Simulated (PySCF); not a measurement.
**GeF2 (SMILES [F][Ge][F]): r2SCAN/cc-pVDZ**

What is the vertical ionisation energy of GeF2 at r2SCAN/cc-pVDZ? Input form: a Python script.

The results are computed with PySCF 2.14.0.

### Step 1. The molecule

GeF2 has 3 atoms, charge 0, and is taken as a singlet. As SMILES, `[F][Ge][F]`. The coordinates come from a PBE0-D4/def2-TZVP relaxation.

Bond lengths: F1–Ge2 1.745 Å, Ge2–F3 1.745 Å. Angles: F1–Ge2–F3 97.2°.

### Step 2. A single-point energy at r2SCAN/cc-pVDZ

job.py reads:

```python
from pyscf import gto, dft

mol = gto.M(
    atom='''
F     -1.277266    -2.082100    -0.940139
Ge     1.204700    -0.557847     0.605090
F      0.052156     2.517304     0.310104
''',
    verbose=3,
    max_memory=1860,
    charge=0,
    unit='bohr',
    basis='cc-pvdz',
)

mf = dft.RKS(mol)
mf.xc = 'r2scan'
mf.grids.level = 4
mf.conv_tol = 1e-10
mf.kernel()
if not mf.converged:
    mf = mf.newton().run(mf.mo_coeff, mf.mo_occ)

energy = mf.e_tot
print(f'total energy: {energy:.8f} hartree')
```

Run with:

```bash
$ OMP_NUM_THREADS=1 python job.py
```

Standard output:

```text
converged SCF energy = -2276.64200529892
total energy: -2276.64200530 hartree
```

Wall time 7.2 s (1 thread of Arm Neoverse V1, shared host); peak memory 0.29 GiB.

### Step 3. The doublet cation at the same level

input.py reads:

```python
from pyscf import gto, dft

mol = gto.Mole()
mol.atom = '''
F     -1.277266    -2.082100    -0.940139
Ge     1.204700    -0.557847     0.605090
F      0.052156     2.517304     0.310104
'''
mol.unit = 'bohr'
mol.spin = 1
mol.basis = 'cc-pvdz'
mol.verbose = 4
mol.max_memory = 1860
mol.charge = 1
mol.build()

mf = dft.UKS(mol)
mf.xc = 'r2scan'
mf.grids.level = 4
mf.conv_tol = 1e-10
mf.kernel()
if not mf.converged:
    mf = mf.newton().run(mf.mo_coeff, mf.mo_occ)

energy = mf.e_tot
print(f'total energy: {energy:.8f} hartree')
```

Run with:

```bash
$ OMP_NUM_THREADS=1 python input.py
```

Standard output:

```text
PySCF version 2.14.0

[INPUT] num. atoms = 3
[INPUT] num. electrons = 49
[INPUT] charge = 1
[INPUT] spin (= nelec alpha-beta = 2S) = 1
[INPUT] symmetry False subgroup None
[INPUT] Mole.unit = bohr
[INPUT] Symbol           X                Y                Z      unit          X                Y                Z       unit  Magmom
[INPUT]  1 F     -0.675900059483  -1.101799870857  -0.497500133897 AA   -1.277266000000  -2.082100000000  -0.940139000000 Bohr   0.0
[INPUT]  2 Ge     0.637499785995  -0.295199919580   0.320199838556 AA    1.204700000000  -0.557847000000   0.605090000000 Bohr   0.0
[INPUT]  3 F      0.027599766613   1.332099909758   0.164099969815 AA    0.052156000000   2.517304000000   0.310104000000 Bohr   0.0

nuclear repulsion = 191.062734910281
number of shells = 16
number of NR pGTOs = 129
number of NR cGTOs = 55
basis = cc-pvdz
ecp = {}

******** <class 'pyscf.dft.uks.UKS'> ********
method = UKS
initial guess = minao
damping factor = 0
level_shift factor = 0
DIIS = <class 'pyscf.scf.diis.CDIIS'>
diis_start_cycle = 1
diis_space = 8
diis_damp = 0
SCF conv_tol = 1e-10
SCF conv_tol_grad = None
SCF max_cycles = 50
direct_scf = True
direct_scf_tol = 1e-13
number electrons alpha = 25  beta = 24
XC library pyscf.dft.libxc version 7.0.0
    S. Lehtola, C. Steigemann, M. J.T. Oliveira, and M. A.L. Marques.,  SoftwareX 7, 1–5 (2018)
XC functionals = r2scan
    J. W. Furness, A. D. Kaplan, J. Ning, J. P. Perdew, and J. Sun.,  J. Phys. Chem. Lett. 11, 8208-8215 (2020)
    J. W. Furness, A. D. Kaplan, J. Ning, J. P. Perdew, and J. Sun.,  J. Phys. Chem. Lett. 11, 9248-9248 (2020)
    J. W. Furness, A. D. Kaplan, J. Ning, J. P. Perdew, and J. Sun.,  J. Phys. Chem. Lett. 11, 8208-8215 (2020)
    J. W. Furness, A. D. Kaplan, J. Ning, J. P. Perdew, and J. Sun.,  J. Phys. Chem. Lett. 11, 9248-9248 (2020)
radial grids:
    Treutler-Ahlrichs [JCP 102, 346 (1995); DOI:10.1063/1.469408] (M4) radial grids

becke partition: Becke, JCP 88, 2547 (1988); DOI:10.1063/1.454033
pruning grids: <function nwchem_prune>
grids dens level: 4
symmetrized grids: False
atomic radii adjust function: <function treutler_atomic_radii_adjust>
small_rho_cutoff = 0
Set gradient conv threshold to 1e-05
tot grids = 87864
init E= -2276.09731443524
[... the frontier-level lines of each cycle are left out ...]


cycle= 1 E= -2276.01184315166  delta_E= 0.0855  |g|= 0.656  |ddm|= 1.09
cycle= 2 E= -2273.59702349971  delta_E= 2.41  |g|=  2.4  |ddm|= 1.98
cycle= 3 E= -2276.21882744193  delta_E= -2.62  |g|= 0.0947  |ddm|= 1.59
cycle= 4 E= -2276.2211180712  delta_E= -0.00229  |g|= 0.0585  |ddm|= 0.106
cycle= 5 E= -2276.22270682867  delta_E= -0.00159  |g|= 0.012  |ddm|= 0.0368
cycle= 6 E= -2276.22274842233  delta_E= -4.16e-05  |g|= 0.0119  |ddm|= 0.019
cycle= 7 E= -2276.22279647592  delta_E= -4.81e-05  |g|= 0.0054  |ddm|= 0.0106
cycle= 8 E= -2276.22281098586  delta_E= -1.45e-05  |g|= 0.00061  |ddm|= 0.00503
cycle= 9 E= -2276.22281136765  delta_E= -3.82e-07  |g|= 0.000246  |ddm|= 0.00117
cycle= 10 E= -2276.22281139663  delta_E= -2.9e-08  |g|= 4.25e-05  |ddm|= 0.000207
cycle= 11 E= -2276.2228113978  delta_E= -1.17e-09  |g|= 5.93e-06  |ddm|= 6.06e-05
cycle= 12 E= -2276.22281139782  delta_E= -1.55e-11  |g|= 2.01e-06  |ddm|= 4.86e-06
Extra cycle  E= -2276.2228113978  delta_E= 1.46e-11  |g|= 5.35e-06  |ddm|= 5.32e-06
converged SCF energy = -2276.2228113978  <S^2> = 0.75606875  2S+1 = 2.0060596
total energy: -2276.22281140 hartree
```

Wall time 15 s (1 thread of Arm Neoverse V1, shared host); peak memory 0.31 GiB.

### Step 4. Outcome

At r2SCAN/cc-pVDZ:

```
                                          quantity           value
                        singlet GeF2: total energy  -2276.64201 Eh
                       singlet GeF2: dipole moment          2.19 D
                         singlet GeF2: HOMO energy        -7.77 eV
                         singlet GeF2: LUMO energy        -3.14 eV
                       singlet GeF2: HOMO–LUMO gap         4.63 eV
                      doublet cation: total energy  -2276.22281 Eh
doublet cation: HOMO energy (highest over α and β)       -16.93 eV
 doublet cation: LUMO energy (lowest over α and β)       -14.90 eV
                              doublet cation: ⟨S²⟩           0.756
vertical ionisation energy (to the doublet cation)       11.407 eV
```

**Reading.** The vertical ionisation energy comes to 11.41 eV (1101 kJ/mol). The negative HOMO energy of the first species, 7.77 eV, lies 3.64 eV below that difference. Mulliken charges (singlet GeF2) run from -0.36 on F1 to +0.72 on Ge2; they depend strongly on the basis. Mulliken charges (doublet cation) run from -0.16 on F1 to +1.33 on Ge2; they depend strongly on the basis.
